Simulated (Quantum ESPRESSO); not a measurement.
**MoRh under changes of volume**

One of the cells (15.015 Å³/atom); the others are scaled copies at fixed shape and fractional positions:

```
Rh Mo
1.0
     2.79543    0.00000    0.00000
    -1.39772    2.42092    0.00000
     0.00000    0.00000    4.43737
Rh Mo
1 1
Direct
  0.33333 0.66667 0.00000
  0.00000 0.00000 0.50000
```

The cell comes from a database or a generator and needn't be the stable form of this composition.

| Quantity | Value |
| --- | --- |
| Program | Quantum ESPRESSO 7.5 |
| Functional | PBEsol |
| Potentials or basis | GBRV 1.5 PBEsol |
| Cutoff | 612 eV |
| Density cutoff | 4898 eV |
| k mesh | 11 × 11 × 6 |
| Occupations | fermi-dirac, width 0.05 eV |
| Spin | no spin polarisation |

| volume (Å³/atom) | energy over the lowest point (meV/atom) | pressure (GPa) |
| --- | --- | --- |
| 14.114 | 1.49 | 3.8 |
| 14.414 | 0.00 | -2.4 |
| 14.715 | ? | ? |
| 15.015 | 28.65 | -12.8 |
| 15.315 | 56.50 | -17.2 |
| 15.616 | 92.03 | -21.0 |
| 15.916 | 134.33 | -24.4 |

**Question.** What does the run at 14.715 Å³/atom give?

**Answer.** Energy over the lowest point 9.44 meV/atom; pressure -8.0 GPa.

Worked out: A Birch-Murnaghan fit of order 3 (a polynomial in V^(-2/3)) to the other rows has its minimum at 14.30 Å³/atom with B0 = V·E''(V) = 291 GPa and B' = 4.7 at fixed shape and positions, which overstates the stiffness. It gives 9.49 meV/atom at 14.715 Å³/atom, against the run's 9.44, and -dE/dV = -7.8 GPa, against -8.0.

Energies are extrapolated to zero smearing.

Timing: 7 timed runs behind this (PBEsol single point; inputs of 2 atoms) needed 14 to 17 s of wall time each (median 14 s), on 2 MPI ranks of Arm Neoverse V2. Launch command: `OMP_NUM_THREADS=1 mpirun -n 2 pw.x -nk 2 -in pw.in > pw.out`. The hosts were shared, so the times are rough.
